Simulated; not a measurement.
**CN4O2: geometry at several levels**

The task, for CN4O2: geometry at several levels.

Program: an electronic-structure code. Level of theory: the levels named in each step. These are calculated values, not measurements.

**Experimental background.**

“Weakly-bound clusters of atmospheric molecules: infrared spectra and structural calculations of (CO2)n-(CO)m-(N2)p, (n, m, p) = (2, 1, 0), (2, 0, 1), (1, 2, 0), (1, 0, 2), (1, 1, 1), (1, 3, 0), (1, 0, 3), (1, 2, 1), (1, 1, 2)”, 2022, arxiv:2202.13233 reports, for the gas of CN4O2: rotational constant 0.034194 ± 0.000014 cm⁻¹.

How close the calculation comes is told below.

## 1. The starting structure

Bond lengths: N1–N2 1.097 Å, N3–N4 1.097 Å, O5–C6 1.144 Å, C6–O7 1.144 Å. Angles: O5–C6–O7 179.3°.

Structure file:

```xyz
7

N    -0.0019    0.3402    2.0483
N     0.2518    0.0322    3.0706
N     0.2176   -1.6410   -1.2534
N     0.5513   -2.6707   -1.4340
O     0.8063    1.4265   -0.7917
C    -0.3231    1.2439   -0.7801
O    -1.4541    1.0741   -0.7752
```

## 2. A rough first relaxation, PBE-D4/def2-SVP

File input.yaml:

```yaml
crystal:
  periodic: [false, false, false]
  atoms:
    - { symbol: "N", position_ang: [-0.00187, 0.34015, 2.04831] }
    - { symbol: "N", position_ang: [0.25181, 0.03221, 3.0706] }
    - { symbol: "N", position_ang: [0.21764, -1.64102, -1.25338] }
    - { symbol: "N", position_ang: [0.55128, -2.67074, -1.43396] }
    - { symbol: O, position_ang: [0.8063, 1.42654, -0.79173] }
    - { symbol: C, position_ang: [-0.32314, 1.2439, -0.7801] }
    - { symbol: O, position_ang: [-1.45409, 1.07415, -0.77515] }
basis:
  gaussian: { orbitals: def2-SVP }
hamiltonian:
  xc: pbe
  dispersion: d4
relax:
  f_tol: 0.03
  max_steps: 200
```

Started as:

```console
$ dft run input.yaml --threads 4 --pin off --max-ram 10240MiB --backend cpu --events-out ev --progress --plain --runs-dir out
```

Output (excerpt; [...] marks lines left out):

```text
Warning: RAYON_NUM_THREADS=4 ignored (pool sized by the plan → 4); use --threads N
[...]
Functional definition: PBE
[...]
1132 factors; their error is unknown
[...]
mean field -11072.21845753 eV, -406.8965232949 hartree, gradient 1.6e-5 eV, S^2 0.000000; 0 other end points of the search recorded, 0 dependent functions left out
[...]
reference -11072.21847724 eV, -406.8965240193 hartree; 25, 25 occupied and 73, 73 virtual orbitals, 1132 factors
relax step   1: F+E_penalty+E_count = -11072.32410398 eV  Δ(F+E_penalty+E_count) = +0.000e0 eV  max|allowed force component| = 3.494e0 eV/Å  Δτ_max = 0.0000 Å  (28 SCF iters, accepted)
[...]
Total energy: -11072.46940021 eV, -406.9057452686 hartree
Atom 0 at    -0.085273     0.091552     1.898808 Å, force    -0.000039    -0.000479     0.000856 eV/Å
Atom 1 at     0.480571    -0.434812     2.697689 Å, force     0.000189    -0.000810    -0.001642 eV/Å
Atom 2 at     0.115832    -1.634379    -0.993120 Å, force    -0.000810     0.001060    -0.000377 eV/Å
Atom 3 at     0.718279    -2.551172    -0.814325 Å, force     0.001029    -0.000741     0.001889 eV/Å
Atom 4 at     0.777937     1.490204    -0.840057 Å, force    -0.000568    -0.000734     0.000119 eV/Å
Atom 5 at    -0.394233     1.441558    -0.899713 Å, force     0.000582     0.001763    -0.000973 eV/Å
Atom 6 at    -1.565184     1.402239    -0.964694 Å, force    -0.000384    -0.000058     0.000128 eV/Å
Dipole moment:     0.002714    -0.036262     0.021806 e Å
```


Relaxation path:

```csv
step,E - E(step 1) (eV),largest force component (eV/Å)
1,0.0000,3.4936
2,-0.1265,1.1846
3,-0.0865,3.1174
4,-0.1302,0.8923
5,-0.1357,0.4527
6,-0.1385,0.0059
7,-0.1146,1.9464
8,-0.1387,0.4789
9,-0.1402,0.1572
10,-0.1413,0.0053
11,-0.1236,1.7630
12,-0.1414,0.4695
13,-0.1432,0.1665
14,-0.1422,0.6033
15,-0.1439,0.0039
16,-0.1442,0.2704
17,-0.1447,0.1294
18,-0.1448,0.1921
19,-0.1448,0.2359
20,-0.1452,0.0842
21,-0.1453,0.0019
```

Step 1 is the start. Steps 3, 7, 11, 14, 19 were tried and not accepted.

Before: Bond lengths: N1–N2 1.097 Å, N3–N4 1.097 Å, O5–C6 1.144 Å, C6–O7 1.144 Å. Angles: O5–C6–O7 179.3°.

After: Bond lengths: N1–N2 1.112 Å, N3–N4 1.111 Å, O5–C6 1.175 Å, C6–O7 1.173 Å. Angles: O5–C6–O7 179.5°.

## 3. Relaxation, HF/STO-3G

File input.yaml:

```yaml
crystal:
  periodic: [false, false, false]
  atoms:
    - { symbol: "N", position_ang: [-0.08527263, 0.09155208, 1.8988077] }
    - { symbol: "N", position_ang: [0.48057146, -0.43481159, 2.69768936] }
    - { symbol: "N", position_ang: [0.11583201, -1.63437936, -0.9931195] }
    - { symbol: "N", position_ang: [0.71827937, -2.55117206, -0.81432457] }
    - { symbol: O, position_ang: [0.77793743, 1.49020379, -0.84005695] }
    - { symbol: C, position_ang: [-0.39423324, 1.44155838, -0.89971251] }
    - { symbol: O, position_ang: [-1.5651844, 1.40223876, -0.96469352] }
basis:
  gaussian: { orbitals: STO-3G }
hamiltonian:
  xc: hf
relax:
  f_tol: 0.002
  max_steps: 150
```

Started as:

```console
$ dft run input.yaml --threads 4 --pin off --max-ram 10240MiB --backend cpu --events-out ev --progress --plain --runs-dir out
```

Output:

```text
Warning: RAYON_NUM_THREADS=4 ignored (pool sized by the plan → 4); use --threads N
The last accepted step is kept in <dir> (removed where the run ends without a failure and the disk answers)
Engine: dft, x86_64-unknown-linux-gnu
Functional definition: HF
  exchange = exact_x
  correlation = 0
516 factors; integrals over basis functions are off by at most 6.0e-6 eV
mean field evaluation 1: about -10882.8461 eV, gradient 3.7e1 eV
mean field evaluation 2: about -10882.8526 eV, gradient 3.7e1 eV
mean field evaluation 4: about -10886.3641 eV, gradient 1.3e0 eV
mean field evaluation 8: about -10886.3670 eV, gradient 2.7e-2 eV
mean field -10886.36701155 eV, -400.0666086298 hartree, gradient 3.3e-5 eV, S^2 0.000000; 0 other end points of the search recorded, 0 dependent functions left out
[... from here on, the SCF cycles and remarks between the steps are left out, and one step in 2 is shown ...]
relax step   1: F+E_penalty+E_count = -10886.36701155 eV  Δ(F+E_penalty+E_count) = +0.000e0 eV  max|allowed force component| = 3.634e0 eV/Å  Δτ_max = 0.0000 Å  (35 SCF iters, accepted)
relax step   2: F+E_penalty+E_count = -10886.22141550 eV  Δ(F+E_penalty+E_count) = +1.456e-1 eV  max|allowed force component| = 6.052e0 eV/Å  Δτ_max = 0.1949 Å  (36 SCF iters, rejected (line search))
relax step   4: F+E_penalty+E_count = -10886.48814367 eV  Δ(F+E_penalty+E_count) = +2.941e-4 eV  max|allowed force component| = 3.173e-1 eV/Å  Δτ_max = 0.0615 Å  (36 SCF iters, rejected (line search))
relax step   6: F+E_penalty+E_count = -10886.49317398 eV  Δ(F+E_penalty+E_count) = -1.451e-3 eV  max|allowed force component| = 5.285e-2 eV/Å  Δτ_max = 0.0500 Å  (30 SCF iters, accepted)
relax step   8: F+E_penalty+E_count = -10886.49267050 eV  Δ(F+E_penalty+E_count) = +1.789e-3 eV  max|allowed force component| = 8.210e-1 eV/Å  Δτ_max = 0.1084 Å  (34 SCF iters, rejected (line search))
relax step  10: F+E_penalty+E_count = -10886.49654907 eV  Δ(F+E_penalty+E_count) = -6.769e-4 eV  max|allowed force component| = 2.816e-1 eV/Å  Δτ_max = 0.0549 Å  (36 SCF iters, accepted)
relax step  12: F+E_penalty+E_count = -10886.49740272 eV  Δ(F+E_penalty+E_count) = -8.536e-4 eV  max|allowed force component| = 1.163e-1 eV/Å  Δτ_max = 0.0373 Å  (30 SCF iters, accepted)
relax step  14: F+E_penalty+E_count = -10886.49838816 eV  Δ(F+E_penalty+E_count) = -4.220e-4 eV  max|allowed force component| = 2.511e-1 eV/Å  Δτ_max = 0.0618 Å  (35 SCF iters, accepted)
relax step  16: F+E_penalty+E_count = -10886.49911143 eV  Δ(F+E_penalty+E_count) = -7.233e-4 eV  max|allowed force component| = 6.010e-2 eV/Å  Δτ_max = 0.0215 Å  (29 SCF iters, accepted)
relax step  18: F+E_penalty+E_count = -10886.50013036 eV  Δ(F+E_penalty+E_count) = -4.877e-4 eV  max|allowed force component| = 1.319e-1 eV/Å  Δτ_max = 0.0694 Å  (30 SCF iters, accepted)
relax step  20: F+E_penalty+E_count = -10886.50108171 eV  Δ(F+E_penalty+E_count) = -6.301e-4 eV  max|allowed force component| = 3.094e-1 eV/Å  Δτ_max = 0.1044 Å  (35 SCF iters, accepted)
relax step  22: F+E_penalty+E_count = -10886.50201447 eV  Δ(F+E_penalty+E_count) = -4.431e-4 eV  max|allowed force component| = 1.691e-1 eV/Å  Δτ_max = 0.1267 Å  (30 SCF iters, accepted)
relax step  24: F+E_penalty+E_count = -10886.50209412 eV  Δ(F+E_penalty+E_count) = -2.411e-5 eV  max|allowed force component| = 3.301e-1 eV/Å  Δτ_max = 0.0637 Å  (34 SCF iters, accepted)
relax step  26: F+E_penalty+E_count = -10886.50273570 eV  Δ(F+E_penalty+E_count) = -2.831e-4 eV  max|allowed force component| = 2.066e-1 eV/Å  Δτ_max = 0.0615 Å  (30 SCF iters, accepted)
relax step  28: F+E_penalty+E_count = -10886.50318609 eV  Δ(F+E_penalty+E_count) = -1.606e-4 eV  max|allowed force component| = 7.259e-2 eV/Å  Δτ_max = 0.0465 Å  (28 SCF iters, accepted)
relax step  30: F+E_penalty+E_count = -10886.50354015 eV  Δ(F+E_penalty+E_count) = -1.160e-4 eV  max|allowed force component| = 1.937e-1 eV/Å  Δτ_max = 0.0387 Å  (29 SCF iters, accepted)
relax step  32: F+E_penalty+E_count = -10886.50373658 eV  Δ(F+E_penalty+E_count) = -7.125e-5 eV  max|allowed force component| = 1.842e-3 eV/Å  Δτ_max = 0.0129 Å  (29 SCF iters, accepted)
relax step  34: F+E_penalty+E_count = -10886.50380037 eV  Δ(F+E_penalty+E_count) = +1.227e-5 eV  max|allowed force component| = 1.433e-1 eV/Å  Δτ_max = 0.0537 Å  (31 SCF iters, rejected (line search))
relax step  36: F+E_penalty+E_count = -10886.50387460 eV  Δ(F+E_penalty+E_count) = -1.273e-5 eV  max|allowed force component| = 8.980e-2 eV/Å  Δτ_max = 0.0424 Å  (30 SCF iters, accepted)
relax step  38: F+E_penalty+E_count = -10886.50393389 eV  Δ(F+E_penalty+E_count) = -2.130e-5 eV  max|allowed force component| = 2.181e-2 eV/Å  Δτ_max = 0.0107 Å  (29 SCF iters, accepted)
relax step  40: F+E_penalty+E_count = -10886.50397781 eV  Δ(F+E_penalty+E_count) = -1.394e-6 eV  max|allowed force component| = 1.260e-1 eV/Å  Δτ_max = 0.1014 Å  (30 SCF iters, accepted)
relax step  42: F+E_penalty+E_count = -10886.50413153 eV  Δ(F+E_penalty+E_count) = -4.740e-5 eV  max|allowed force component| = 4.977e-2 eV/Å  Δτ_max = 0.0485 Å  (29 SCF iters, accepted)
relax step  44: F+E_penalty+E_count = -10886.50418880 eV  Δ(F+E_penalty+E_count) = -5.727e-5 eV  max|allowed force component| = 4.131e-2 eV/Å  Δτ_max = 0.0542 Å  (29 SCF iters, accepted)
relax step  46: F+E_penalty+E_count = -10886.50422317 eV  Δ(F+E_penalty+E_count) = -3.437e-5 eV  max|allowed force component| = 5.337e-2 eV/Å  Δτ_max = 0.0309 Å  (27 SCF iters, accepted)
relax step  48: F+E_penalty+E_count = -10886.50424753 eV  Δ(F+E_penalty+E_count) = -1.413e-5 eV  max|allowed force component| = 5.020e-2 eV/Å  Δτ_max = 0.0072 Å  (29 SCF iters, accepted)
relax step  50: F+E_penalty+E_count = -10886.50429510 eV  Δ(F+E_penalty+E_count) = -2.940e-5 eV  max|allowed force component| = 8.719e-3 eV/Å  Δτ_max = 0.0276 Å  (29 SCF iters, accepted)
relax step  52: F+E_penalty+E_count = -10886.50433157 eV  Δ(F+E_penalty+E_count) = -2.549e-5 eV  max|allowed force component| = 2.827e-2 eV/Å  Δτ_max = 0.0070 Å  (29 SCF iters, accepted)
relax step  54: F+E_penalty+E_count = -10886.50436795 eV  Δ(F+E_penalty+E_count) = -1.864e-5 eV  max|allowed force component| = 4.238e-2 eV/Å  Δτ_max = 0.0444 Å  (28 SCF iters, accepted)
relax step  56: F+E_penalty+E_count = -10886.50439362 eV  Δ(F+E_penalty+E_count) = -1.085e-5 eV  max|allowed force component| = 3.396e-2 eV/Å  Δτ_max = 0.0035 Å  (29 SCF iters, accepted)
relax step  58: F+E_penalty+E_count = -10886.50442602 eV  Δ(F+E_penalty+E_count) = -2.207e-5 eV  max|allowed force component| = 3.759e-2 eV/Å  Δτ_max = 0.0323 Å  (28 SCF iters, accepted)
relax step  60: F+E_penalty+E_count = -10886.50444059 eV  Δ(F+E_penalty+E_count) = -1.154e-5 eV  max|allowed force component| = 3.802e-2 eV/Å  Δτ_max = 0.0108 Å  (29 SCF iters, accepted)
relax step  62: F+E_penalty+E_count = -10886.50445959 eV  Δ(F+E_penalty+E_count) = -1.165e-5 eV  max|allowed force component| = 1.365e-2 eV/Å  Δτ_max = 0.0211 Å  (28 SCF iters, accepted)
relax step  64: F+E_penalty+E_count = -10886.50447153 eV  Δ(F+E_penalty+E_count) = +2.932e-7 eV  max|allowed force component| = 5.532e-2 eV/Å  Δτ_max = 0.0363 Å  (29 SCF iters, rejected (line search))
relax step  66: F+E_penalty+E_count = -10886.50448882 eV  Δ(F+E_penalty+E_count) = -3.753e-6 eV  max|allowed force component| = 5.765e-2 eV/Å  Δτ_max = 0.0431 Å  (29 SCF iters, accepted)
relax step  68: F+E_penalty+E_count = -10886.50450454 eV  Δ(F+E_penalty+E_count) = -4.537e-6 eV  max|allowed force component| = 8.489e-3 eV/Å  Δτ_max = 0.0049 Å  (30 SCF iters, accepted)
relax step  70: F+E_penalty+E_count = -10886.50249205 eV  Δ(F+E_penalty+E_count) = +2.027e-3 eV  max|allowed force component| = 6.023e-1 eV/Å  Δτ_max = 0.1875 Å  (30 SCF iters, rejected (line search))
relax step  72: F+E_penalty+E_count = -10886.50453527 eV  Δ(F+E_penalty+E_count) = -1.649e-5 eV  max|allowed force component| = 2.513e-2 eV/Å  Δτ_max = 0.0449 Å  (26 SCF iters, accepted)
relax step  74: F+E_penalty+E_count = -10886.50454307 eV  Δ(F+E_penalty+E_count) = -7.800e-6 eV  max|allowed force component| = 1.178e-2 eV/Å  Δτ_max = 0.0179 Å  (26 SCF iters, accepted)
relax step  76: F+E_penalty+E_count = -10886.50455191 eV  Δ(F+E_penalty+E_count) = -3.936e-6 eV  max|allowed force component| = 2.315e-2 eV/Å  Δτ_max = 0.0060 Å  (26 SCF iters, accepted)
relax step  78: F+E_penalty+E_count = -10886.50455790 eV  Δ(F+E_penalty+E_count) = -3.564e-6 eV  max|allowed force component| = 9.014e-3 eV/Å  Δτ_max = 0.0079 Å  (25 SCF iters, accepted)
relax step  80: F+E_penalty+E_count = -10886.50456831 eV  Δ(F+E_penalty+E_count) = -5.418e-6 eV  max|allowed force component| = 2.468e-2 eV/Å  Δτ_max = 0.0151 Å  (26 SCF iters, accepted)
relax step  82: F+E_penalty+E_count = -10886.50457931 eV  Δ(F+E_penalty+E_count) = -7.169e-6 eV  max|allowed force component| = 1.767e-2 eV/Å  Δτ_max = 0.0239 Å  (26 SCF iters, accepted)
relax step  84: F+E_penalty+E_count = -10886.50458639 eV  Δ(F+E_penalty+E_count) = -6.009e-6 eV  max|allowed force component| = 1.773e-2 eV/Å  Δτ_max = 0.0048 Å  (26 SCF iters, accepted)
relax step  86: F+E_penalty+E_count = -10886.50459234 eV  Δ(F+E_penalty+E_count) = -3.328e-6 eV  max|allowed force component| = 9.875e-3 eV/Å  Δτ_max = 0.0083 Å  (26 SCF iters, accepted)
relax step  88: F+E_penalty+E_count = -10886.50460193 eV  Δ(F+E_penalty+E_count) = -7.800e-6 eV  max|allowed force component| = 1.300e-2 eV/Å  Δτ_max = 0.0083 Å  (26 SCF iters, accepted)
relax step  90: F+E_penalty+E_count = -10886.50460551 eV  Δ(F+E_penalty+E_count) = -1.874e-6 eV  max|allowed force component| = 5.919e-3 eV/Å  Δτ_max = 0.0094 Å  (26 SCF iters, accepted)
relax step  92: F+E_penalty+E_count = -10886.50460919 eV  Δ(F+E_penalty+E_count) = -1.368e-6 eV  max|allowed force component| = 1.239e-2 eV/Å  Δτ_max = 0.0208 Å  (26 SCF iters, accepted)
relax step  94: F+E_penalty+E_count = -10886.50461714 eV  Δ(F+E_penalty+E_count) = -6.543e-6 eV  max|allowed force component| = 8.591e-3 eV/Å  Δτ_max = 0.0217 Å  (26 SCF iters, accepted)
relax step  96: F+E_penalty+E_count = -10886.50462198 eV  Δ(F+E_penalty+E_count) = -4.834e-6 eV  max|allowed force component| = 7.979e-3 eV/Å  Δτ_max = 0.0190 Å  (25 SCF iters, accepted)
relax step  98: F+E_penalty+E_count = -10886.50462395 eV  Δ(F+E_penalty+E_count) = -1.008e-6 eV  max|allowed force component| = 1.140e-2 eV/Å  Δτ_max = 0.0032 Å  (27 SCF iters, accepted)
relax step 100: F+E_penalty+E_count = -10886.50462817 eV  Δ(F+E_penalty+E_count) = -2.844e-6 eV  max|allowed force component| = 3.416e-3 eV/Å  Δτ_max = 0.0191 Å  (26 SCF iters, accepted)
relax step 102: F+E_penalty+E_count = -10886.50463083 eV  Δ(F+E_penalty+E_count) = -2.659e-6 eV  max|allowed force component| = 3.290e-3 eV/Å  Δτ_max = 0.0172 Å  (26 SCF iters, accepted)
relax step 104: F+E_penalty+E_count = -10886.50463387 eV  Δ(F+E_penalty+E_count) = -3.036e-6 eV  max|allowed force component| = 2.884e-3 eV/Å  Δτ_max = 0.0197 Å  (26 SCF iters, accepted)
relax step 106: F+E_penalty+E_count = -10886.50463519 eV  Δ(F+E_penalty+E_count) = -1.324e-6 eV  max|allowed force component| = 2.337e-3 eV/Å  Δτ_max = 0.0078 Å  (25 SCF iters, accepted)
relax step 108: F+E_penalty+E_count = -10886.50463740 eV  Δ(F+E_penalty+E_count) = -1.551e-6 eV  max|allowed force component| = 9.506e-3 eV/Å  Δτ_max = 0.0030 Å  (26 SCF iters, accepted)
relax step 110: F+E_penalty+E_count = -10886.50463882 eV  Δ(F+E_penalty+E_count) = -8.235e-7 eV  max|allowed force component| = 3.414e-3 eV/Å  Δτ_max = 0.0061 Å  (26 SCF iters, accepted)
relax step 112: F+E_penalty+E_count = -10886.50464108 eV  Δ(F+E_penalty+E_count) = -2.264e-6 eV  max|allowed force component| = 7.809e-3 eV/Å  Δτ_max = 0.0210 Å  (26 SCF iters, accepted)
relax step 114: F+E_penalty+E_count = -10886.50464247 eV  Δ(F+E_penalty+E_count) = -1.389e-6 eV  max|allowed force component| = 7.075e-3 eV/Å  Δτ_max = 0.0119 Å  (26 SCF iters, accepted)
relax step 116: F+E_penalty+E_count = -10886.50464440 eV  Δ(F+E_penalty+E_count) = -1.314e-6 eV  max|allowed force component| = 8.635e-3 eV/Å  Δτ_max = 0.0068 Å  (26 SCF iters, accepted)
relax step 118: F+E_penalty+E_count = -10886.50464682 eV  Δ(F+E_penalty+E_count) = -1.782e-6 eV  max|allowed force component| = 7.994e-4 eV/Å  Δτ_max = 0.0173 Å  (25 SCF iters, accepted)
relax step 120: F+E_penalty+E_count = -10886.50464784 eV  Δ(F+E_penalty+E_count) = -1.024e-6 eV  max|allowed force component| = 7.208e-4 eV/Å  Δτ_max = 0.0110 Å  (26 SCF iters, accepted)
relax step 122: F+E_penalty+E_count = -10886.50464824 eV  Δ(F+E_penalty+E_count) = -3.947e-7 eV  max|allowed force component| = 1.503e-3 eV/Å  Δτ_max = 0.0041 Å  (26 SCF iters, accepted)
[... 1 line left out ...]
mean field -10886.50464824 eV, -400.0716666848 hartree, gradient 4.6e-5 eV, S^2 0.000000; 1 other end points of the search recorded, 0 dependent functions left out
[... 2 lines left out ...]
Total energy: -10886.50464824 eV, -400.0716666848 hartree
Atom 0 at    -0.143100     1.438921     2.764698 Å, force     0.000067    -0.000687    -0.001492 eV/Å
Atom 1 at    -0.169783     1.861308     3.816444 Å, force    -0.000049     0.000695     0.001503 eV/Å
Atom 2 at     0.229011    -1.770034    -2.569799 Å, force    -0.000128     0.000948     0.001256 eV/Å
Atom 3 at     0.336275    -2.498761    -3.431627 Å, force     0.000139    -0.000955    -0.001265 eV/Å
Atom 4 at     1.089074     0.515653    -0.239523 Å, force     0.000078    -0.000250     0.000143 eV/Å
Atom 5 at    -0.067863     0.256791    -0.164346 Å, force    -0.000190     0.000501    -0.000262 eV/Å
Atom 6 at    -1.225684     0.001312    -0.091256 Å, force     0.000084    -0.000252     0.000117 eV/Å
Dipole moment:     0.001137    -0.004336     0.002684 e Å
```

Run time: 80 s. Hardware: 4 threads of Intel Xeon at 2.50GHz (Skylake/Cascade Lake), shared host; peak memory 0.1 GiB.

Step by step:

| step | energy from step 1 (eV) | largest force component (eV/Å) |
| --- | --- | --- |
| 1 | 0.0000 | 3.6341 |
| 2 | 0.1456 | 6.0517 |
| 3 | -0.1214 | 0.5689 |
| 4 | -0.1211 | 0.3173 |
| 5 | -0.1247 | 0.1662 |
| 6 | -0.1262 | 0.0529 |
| 7 | -0.1274 | 0.2283 |
| 8 | -0.1257 | 0.8210 |
| 9 | -0.1289 | 0.0096 |
| 10 | -0.1295 | 0.2816 |
| 11 | -0.1292 | 0.6375 |
| 12 | -0.1304 | 0.1163 |
| 13 | -0.1310 | 0.1615 |
| 14 | -0.1314 | 0.2511 |
| 15 | -0.1313 | 0.4721 |
| 16 | -0.1321 | 0.0601 |
| 17 | -0.1326 | 0.0348 |
| 18 | -0.1331 | 0.1319 |
| 19 | -0.1334 | 0.3404 |
| 20 | -0.1341 | 0.3094 |
| 21 | -0.1346 | 0.1963 |
| 22 | -0.1350 | 0.1691 |
| 23 | -0.1351 | 0.2935 |
| 24 | -0.1351 | 0.3301 |
| 25 | -0.1354 | 0.1937 |
| 26 | -0.1357 | 0.2066 |
| 27 | -0.1360 | 0.0693 |
| 28 | -0.1362 | 0.0726 |
| 29 | -0.1364 | 0.2024 |
| 30 | -0.1365 | 0.1937 |
| 31 | -0.1367 | 0.0840 |
| 32 | -0.1367 | 0.0018 |
| 33 | -0.1368 | 0.0434 |
| 34 | -0.1368 | 0.1433 |
| 35 | -0.1368 | 0.0315 |
| 36 | -0.1369 | 0.0898 |
| 37 | -0.1369 | 0.0357 |
| 38 | -0.1369 | 0.0218 |
| 39 | -0.1370 | 0.0211 |
| 40 | -0.1370 | 0.1260 |
| 41 | -0.1371 | 0.0448 |
| 42 | -0.1371 | 0.0498 |
| 43 | -0.1370 | 0.2147 |
| 44 | -0.1372 | 0.0413 |
| 45 | -0.1371 | 0.1381 |
| 46 | -0.1372 | 0.0534 |
| 47 | -0.1372 | 0.0745 |
| 48 | -0.1372 | 0.0502 |
| 49 | -0.1373 | 0.0338 |
| 50 | -0.1373 | 0.0087 |
| 51 | -0.1373 | 0.0658 |
| 52 | -0.1373 | 0.0283 |
| 53 | -0.1373 | 0.0294 |
| 54 | -0.1374 | 0.0424 |
| 55 | -0.1374 | 0.0405 |
| 56 | -0.1374 | 0.0340 |
| 57 | -0.1374 | 0.0236 |
| 58 | -0.1374 | 0.0376 |
| 59 | -0.1374 | 0.0791 |
| 60 | -0.1374 | 0.0380 |
| 61 | -0.1374 | 0.0196 |
| 62 | -0.1374 | 0.0137 |
| 63 | -0.1375 | 0.0237 |
| 64 | -0.1375 | 0.0553 |
| 65 | -0.1375 | 0.0084 |
| 66 | -0.1375 | 0.0577 |
| 67 | -0.1375 | 0.0173 |
| 68 | -0.1375 | 0.0085 |
| 69 | -0.1375 | 0.0048 |
| 70 | -0.1355 | 0.6023 |
| 71 | -0.1374 | 0.1519 |
| 72 | -0.1375 | 0.0251 |
| 73 | -0.1375 | 0.0564 |
| 74 | -0.1375 | 0.0118 |
| 75 | -0.1375 | 0.0323 |
| 76 | -0.1375 | 0.0232 |
| 77 | -0.1375 | 0.0102 |
| 78 | -0.1375 | 0.0090 |
| 79 | -0.1376 | 0.0300 |
| 80 | -0.1376 | 0.0247 |
| 81 | -0.1376 | 0.0175 |
| 82 | -0.1376 | 0.0177 |
| 83 | -0.1376 | 0.0325 |
| 84 | -0.1376 | 0.0177 |
| 85 | -0.1376 | 0.0111 |
| 86 | -0.1376 | 0.0099 |
| 87 | -0.1376 | 0.0406 |
| 88 | -0.1376 | 0.0130 |
| 89 | -0.1376 | 0.0086 |
| 90 | -0.1376 | 0.0059 |
| 91 | -0.1376 | 0.0064 |
| 92 | -0.1376 | 0.0124 |
| 93 | -0.1376 | 0.0095 |
| 94 | -0.1376 | 0.0086 |
| 95 | -0.1376 | 0.0443 |
| 96 | -0.1376 | 0.0080 |
| 97 | -0.1376 | 0.0186 |
| 98 | -0.1376 | 0.0114 |
| 99 | -0.1376 | 0.0044 |
| 100 | -0.1376 | 0.0034 |
| 101 | -0.1375 | 0.1453 |
| 102 | -0.1376 | 0.0033 |
| 103 | -0.1376 | 0.0419 |
| 104 | -0.1376 | 0.0029 |
| 105 | -0.1376 | 0.0642 |
| 106 | -0.1376 | 0.0023 |
| 107 | -0.1376 | 0.0180 |
| 108 | -0.1376 | 0.0095 |
| 109 | -0.1376 | 0.0046 |
| 110 | -0.1376 | 0.0034 |
| 111 | -0.1376 | 0.0344 |
| 112 | -0.1376 | 0.0078 |
| 113 | -0.1376 | 0.0237 |
| 114 | -0.1376 | 0.0071 |
| 115 | -0.1376 | 0.0193 |
| 116 | -0.1376 | 0.0086 |
| 117 | -0.1376 | 0.0045 |
| 118 | -0.1376 | 0.0008 |
| 119 | -0.1376 | 0.0704 |
| 120 | -0.1376 | 0.0007 |
| 121 | -0.1375 | 0.1253 |
| 122 | -0.1376 | 0.0015 |

Step 1 is the start. Steps 2, 4, 8, 11, 15, 34, 43, 45 and more were tried and not accepted.

Before: Bond lengths: N1–N2 1.112 Å, N3–N4 1.111 Å, O5–C6 1.175 Å, C6–O7 1.173 Å. Angles: O5–C6–O7 179.5°.

After: Bond lengths: N1–N2 1.134 Å, N3–N4 1.134 Å, O5–C6 1.188 Å, C6–O7 1.188 Å. Angles: O5–C6–O7 179.8°.

[end of part 1 of 2]
